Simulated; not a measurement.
# C₂H₆Cl₂Si: single points with varied inputs

Aim: run C₂H₆Cl₂Si under a spread of inputs, and see what each costs and gives.

The runs use an electronic-structure code, Gaussian basis; the settings change from run to run.

## (1) The geometry

The structure was relaxed beforehand with PBE0-D4 in a triple-zeta def2 set.

SMILES `ClC[SiH2]CCl`, 11 atoms, charge 0, spin multiplicity 1.

Atoms are counted from 1 here; the program's logs count them from 0.

Bond lengths: Cl1–C2 1.787 Å, C2–Si3 1.880 Å, C2–H6 1.090 Å, C2–H7 1.090 Å, Si3–C4 1.880 Å, Si3–H8 1.486 Å, Si3–H9 1.486 Å, C4–Cl5 1.787 Å, C4–H10 1.090 Å, C4–H11 1.090 Å. Angles: Cl1–C2–Si3 109.2°, Cl1–C2–H6 107.6°, Cl1–C2–H7 107.5°, Si3–C2–H6 112.2°, Si3–C2–H7 111.5°, H6–C2–H7 108.7°, C2–Si3–C4 109.2°, C2–Si3–H8 109.4°, C2–Si3–H9 109.4°, C4–Si3–H8 109.4°, C4–Si3–H9 109.4°, H8–Si3–H9 110.1°, Si3–C4–Cl5 109.2°, Si3–C4–H10 111.5°, Si3–C4–H11 112.2°, Cl5–C4–H10 107.5°, Cl5–C4–H11 107.6°, H10–C4–H11 108.7°.

## (2) B3LYP5/STO-3G

Set apart from the defaults: the search for lower states set to light.

in.yaml

```yaml
crystal:
  periodic: [false, false, false]
  atoms:
    - {symbol: Cl, position_ang: [2.453473, -0.344658, -0.045743]}
    - {symbol: C, position_ang: [1.149521, 0.255370, 1.019095]}
    - {symbol: Si, position_ang: [-0.487006, -0.491719, 0.473369]}
    - {symbol: C, position_ang: [-0.841500, 0.026529, -1.298615]}
    - {symbol: Cl, position_ang: [-0.947754, 1.808770, -1.379439]}
    - {symbol: H, position_ang: [1.406879, -0.019412, 2.042147]}
    - {symbol: H, position_ang: [1.137497, 1.342718, 0.942067]}
    - {symbol: H, position_ang: [-0.401003, -1.973791, 0.547321]}
    - {symbol: H, position_ang: [-1.575068, 0.001351, 1.357906]}
    - {symbol: H, position_ang: [-0.043808, -0.285347, -1.973022]}
    - {symbol: H, position_ang: [-1.785828, -0.376810, -1.664587]}
basis:
  gaussian: {orbitals: STO-3G}
hamiltonian: {xc: {name: B3LYP5}}
scf: {lower_state_search: light}
```

Launch:

```bash
> dft run in.yaml --threads 4 --pin off --events-out ev --progress --plain --max-ram 10444MiB
```

Log:

```text
Functional definition: B3LYP5
  name "B3LYP5"
  cite "Stephens, Devlin, Chabalowski & Frisch, J. Phys. Chem. 98, 11623 (1994) doi:10.1021/j100096a001"
  cite "Becke, Phys. Rev. A 38, 3098 (1988) doi:10.1103/PhysRevA.38.3098"
  cite "Lee, Yang & Parr, Phys. Rev. B 37, 785 (1988) doi:10.1103/PhysRevB.37.785"
  cite "Vosko, Wilk & Nusair, Can. J. Phys. 58, 1200 (1980) doi:10.1139/p80-159"
  parameter a0 = 0.2
  parameter ax = 0.72
  parameter ac = 0.81
  exchange = (1 - a0 - ax)*slater_x + ax*b88_x + a0*exact_x
  correlation = (1 - ac)*vwn5_c + ac*lyp_c
519 factors; integrals over basis functions are off by at most 2.8e-5 eV
mean field evaluation 1: about -34697.2862 eV, gradient 2.0e1 eV
mean field evaluation 2: about -34697.7425 eV, gradient 1.9e1 eV
mean field evaluation 4: about -34698.8968 eV, gradient 3.2e-1 eV
mean field evaluation 8: about -34698.8681 eV, gradient 2.1e-3 eV
mean field -34698.86811646 eV, -1275.1598835422 hartree, gradient 1.7e-5 eV, S^2 0.000000; 0 other end points of the search recorded, 0 dependent functions left out
reference -34698.86833009 eV, -1275.1598913929 hartree; 33, 33 occupied and 10, 10 virtual orbitals, 519 factors
Total energy: -34698.86833009 eV, -1275.1598913929 hartree
```

Wall time 0.9 s (4 threads of Intel Xeon Platinum 8259CL at 2.50GHz, shared host).

## (3) revPBE/pcseg-2

Set apart from the defaults: charge -1, multiplicity 2.

Edit in.yaml of step 2 so:

```diff
@@ -15,4 +15,5 @@
 basis:
-  gaussian: {orbitals: STO-3G}
-hamiltonian: {xc: {name: B3LYP5}}
-scf: {lower_state_search: light}
+  gaussian: {orbitals: pcseg-2}
+total_charge: -1
+magnetization: {spin_polarized: true, initial_magnetization: 1}
+hamiltonian: {xc: {name: revPBE}}
```

Launched as before.

Log:

```text
Functional definition: revPBE
  name "revPBE"
  cite "Zhang & Yang, Phys. Rev. Lett. 80, 890 (1998) doi:10.1103/PhysRevLett.80.890"
  cite "Perdew, Burke & Ernzerhof, Phys. Rev. Lett. 77, 3865 (1996) doi:10.1103/PhysRevLett.77.3865"
  parameter kappa = 1.245
  parameter beta = 0.06672455060314922
  exchange = pbe_x(kappa = kappa, mu = beta*pi^2/3)
  correlation = pbe_c(beta = beta)
1430 factors; their error is unknown
mean field evaluation 1: about -35080.1776 eV, gradient 4.4e1 eV
mean field evaluation 2: about -35062.1548 eV, gradient 6.9e1 eV
mean field evaluation 4: about -35089.4536 eV, gradient 5.3e0 eV
mean field evaluation 8: about -35089.6085 eV, gradient 1.1e-1 eV
mean field evaluation 16: about -35089.5443 eV, gradient 4.8e-3 eV
mean field evaluation 32: about -35087.7977 eV, gradient 4.6e0 eV
mean field -35089.54425222 eV, -1289.5169667216 hartree, gradient 3.0e-5 eV, S^2 0.750872; 8 other end points of the search recorded, 0 dependent functions left out
reference -35089.54431271 eV, -1289.5169689446 hartree; 34, 33 occupied and 212, 213 virtual orbitals, 1430 factors
Total energy: -35089.54431271 eV, -1289.5169689446 hartree
```

Run time: 22 s. Hardware: 4 threads of Intel Xeon Platinum 8259CL at 2.50GHz, shared host; peak memory 0.88 GiB.

⟨S²⟩ 0.751.

## (4) SVWN5/ANO-RCC-VTZP

Options: coordinates scaled by 1.12, high accuracy.

in.yaml

```yaml
crystal:
  periodic: [false, false, false]
  atoms:
    - {symbol: Cl, position_ang: [2.747890, -0.386017, -0.051232]}
    - {symbol: C, position_ang: [1.287464, 0.286014, 1.141386]}
    - {symbol: Si, position_ang: [-0.545447, -0.550725, 0.530173]}
    - {symbol: C, position_ang: [-0.942481, 0.029713, -1.454448]}
    - {symbol: Cl, position_ang: [-1.061484, 2.025823, -1.544971]}
    - {symbol: H, position_ang: [1.575704, -0.021742, 2.287205]}
    - {symbol: H, position_ang: [1.273996, 1.503844, 1.055115]}
    - {symbol: H, position_ang: [-0.449124, -2.210646, 0.613000]}
    - {symbol: H, position_ang: [-1.764077, 0.001513, 1.520855]}
    - {symbol: H, position_ang: [-0.049065, -0.319588, -2.209785]}
    - {symbol: H, position_ang: [-2.000128, -0.422028, -1.864337]}
basis:
  gaussian: {orbitals: ANO-RCC-VTZP}
hamiltonian: {xc: {name: SVWN5}}
accuracy: high
output: {forces: true}
```

The command is unchanged.

Log, cut to the lines that bear on the results:

```text
Functional definition: SVWN5
  name "SVWN5"
  cite "Dirac, Proc. Camb. Phil. Soc. 26, 376 (1930) doi:10.1017/S0305004100016108"
  cite "Slater, Phys. Rev. 81, 385 (1951) doi:10.1103/PhysRev.81.385"
  cite "Vosko, Wilk & Nusair, Can. J. Phys. 58, 1200 (1980) doi:10.1139/p80-159"
[...]
4705 factors; integrals over basis functions are off by at most 3.6e-9 eV
[...]
mean field -35055.56445806 eV, -1288.2682323186 hartree, gradient 3.4e-8 eV, S^2 0.000000; 0 other end points of the search recorded, 0 dependent functions left out
[...]
reference -35055.56446522 eV, -1288.2682325819 hartree; 33, 33 occupied and 213, 213 virtual orbitals, 4705 factors
Total energy: -35055.56446522 eV, -1288.2682325819 hartree
Relativity: scalar
Atom 0 at     2.747890    -0.386017    -0.051232 Å, force    -2.148663     0.942422     1.688848 eV/Å
Atom 1 at     1.287464     0.286014     1.141386 Å, force     0.022580     0.368342     0.337480 eV/Å
Atom 2 at    -0.545447    -0.550725     0.530173 Å, force     0.492996     0.486606    -0.471506 eV/Å
Atom 3 at    -0.942481     0.029713    -1.454448 Å, force     0.021360    -0.325019    -0.379484 eV/Å
Atom 4 at    -1.061484     2.025823    -1.544971 Å, force     0.187001    -2.878704     0.187569 eV/Å
Atom 5 at     1.575704    -0.021742     2.287205 Å, force    -0.524098     0.562738    -2.758990 eV/Å
Atom 6 at     1.273996     1.503844     1.055115 Å, force     0.148268    -2.852516    -0.012877 eV/Å
Atom 7 at    -0.449124    -2.210646     0.613000 Å, force    -0.093073     2.010645    -0.158468 eV/Å
Atom 8 at    -1.764077     0.001513     1.520855 Å, force     1.507337    -0.614813    -1.194329 eV/Å
Atom 9 at    -0.049065    -0.319588    -2.209785 Å, force    -1.986243     1.038391     1.770774 eV/Å
Atom 10 at    -2.000128    -0.422028    -1.864337 Å, force     2.372533     1.261907     0.990983 eV/Å
Dipole moment:    -0.283837    -0.280167     0.271501 e Å
```

Run time: 4.5 min. Hardware: 4 threads of Intel Xeon Platinum 8259CL at 2.50GHz, shared host; peak memory 2.2 GiB.

Largest force 2.891 eV/Å, dipole 2.32 D.

## (5) B97M-V/6-31G

in.yaml

```yaml
crystal:
  periodic: [false, false, false]
  atoms:
    - {symbol: Cl, position_ang: [2.453473, -0.344658, -0.045743]}
    - {symbol: C, position_ang: [1.149521, 0.255370, 1.019095]}
    - {symbol: Si, position_ang: [-0.487006, -0.491719, 0.473369]}
    - {symbol: C, position_ang: [-0.841500, 0.026529, -1.298615]}
    - {symbol: Cl, position_ang: [-0.947754, 1.808770, -1.379439]}
    - {symbol: H, position_ang: [1.406879, -0.019412, 2.042147]}
    - {symbol: H, position_ang: [1.137497, 1.342718, 0.942067]}
    - {symbol: H, position_ang: [-0.401003, -1.973791, 0.547321]}
    - {symbol: H, position_ang: [-1.575068, 0.001351, 1.357906]}
    - {symbol: H, position_ang: [-0.043808, -0.285347, -1.973022]}
    - {symbol: H, position_ang: [-1.785828, -0.376810, -1.664587]}
basis:
  gaussian: {orbitals: 6-31G}
hamiltonian: {xc: {name: B97M-V}}
output: {forces: true}
```

Same command.

Log, cut to the lines that bear on the results:

```text
Functional definition: B97M-V
  name "B97M-V"
  cite "Mardirossian & Head-Gordon, J. Chem. Phys. 142, 074111 (2015) doi:10.1063/1.4907719"
  cite "Becke, J. Chem. Phys. 107, 8554 (1997) doi:10.1063/1.475007"
  cite "Vydrov & Van Voorhis, J. Chem. Phys. 133, 244103 (2010) doi:10.1063/1.3521275"
  # Of w^i u^j: cxij and so on, Table III.
[...]
  gx(w, u) = cx00 + cx01*u + cx02*u^2 + (cx10 + cx11*u)*w
  gss(w, u) = css00 + css02*u^2 + css10*w + (css32*w^3 + css42*w^4)*u^2
  gos(w, u) = cos00 + cos01*u + cos03*u^3 + cos10*w + cos32*w^3*u^2
[...]
      + integral(e_c_pw_mod_opposite_spin*gos(b97_w_opposite, b97_u_opposite)) + vv10(b, c)
868 factors; integrals over basis functions are off by at most 1.9e-4 eV
[...]
mean field -35082.77097799 eV, -1289.2680534850 hartree, gradient 2.3e-5 eV, S^2 0.000000; 0 other end points of the search recorded, 0 dependent functions left out
[...]
Atom 1 at     1.149521     0.255370     1.019095 Å, force    -0.739798     0.749498     1.134994 eV/Å
Atom 2 at    -0.487006    -0.491719     0.473369 Å, force    -0.365242    -0.360513     0.349393 eV/Å
Atom 3 at    -0.841500     0.026529    -1.298615 Å, force    -0.011677    -1.491284    -0.416183 eV/Å
Atom 4 at    -0.947754     1.808770    -1.379439 Å, force    -0.117518     1.899367    -0.189783 eV/Å
Atom 5 at     1.406879    -0.019412     2.042147 Å, force    -0.050236     0.076806    -0.038356 eV/Å
Atom 6 at     1.137497     1.342718     0.942067 Å, force    -0.027117    -0.039037     0.056691 eV/Å
Atom 7 at    -0.401003    -1.973791     0.547321 Å, force     0.018633    -0.267434     0.023546 eV/Å
Atom 8 at    -1.575068     0.001351     1.357906 Å, force    -0.204071     0.084403     0.153792 eV/Å
Atom 9 at    -0.043808    -0.285347    -1.973022 Å, force    -0.055854    -0.042893     0.022695 eV/Å
Atom 10 at    -1.785828    -0.376810    -1.664587 Å, force     0.093320    -0.034260    -0.002822 eV/Å
Dipole moment:    -0.239636    -0.236542     0.229223 e Å
```

Run time: 3.6 s. Hardware: 4 threads of Intel Xeon Platinum 8259CL at 2.50GHz, shared host.

Largest force 1.912 eV/Å, dipole 1.96 D.

## (6) LC-wPBE/aug-cc-pVDZ

Edit in.yaml of step 5 so:

```diff
@@ -15,4 +15,3 @@
 basis:
-  gaussian: {orbitals: 6-31G}
-hamiltonian: {xc: {name: B97M-V}}
-output: {forces: true}
+  gaussian: {orbitals: aug-cc-pVDZ}
+hamiltonian: {xc: {name: LC-wPBE}}
```

The command is unchanged.

Log, cut to the lines that bear on the results:

```text
Functional definition: LC-wPBE
  name "LC-wPBE"
  cite "Vydrov & Scuseria, J. Chem. Phys. 125, 234109 (2006) doi:10.1063/1.2409292"
  cite "Heyd & Scuseria, J. Chem. Phys. 120, 7274 (2004) doi:10.1063/1.1668634"
  cite "Ernzerhof & Perdew, J. Chem. Phys. 109, 3313 (1998) doi:10.1063/1.476928"
  cite "Perdew, Burke & Ernzerhof, Phys. Rev. Lett. 77, 3865 (1996) doi:10.1103/PhysRevLett.77.3865"
  parent pbe
[...]
1837 factors; their error is unknown
858 factors; integrals over basis functions are off by at most 2.1e-5 eV
[...]
mean field -35084.80926208 eV, -1289.3429590436 hartree, gradient 5.2e-5 eV, S^2 0.000000; 0 other end points of the search recorded, 0 dependent functions left out
reference -35084.80926209 eV, -1289.3429590441 hartree; 33, 33 occupied and 148, 148 virtual orbitals, 1837 factors
Total energy: -35084.80926209 eV, -1289.3429590441 hartree
```

Run time: 4.1 s. Hardware: 4 threads of Intel Xeon Platinum 8259CL at 2.50GHz, shared host.

[end of part 1 of 2]
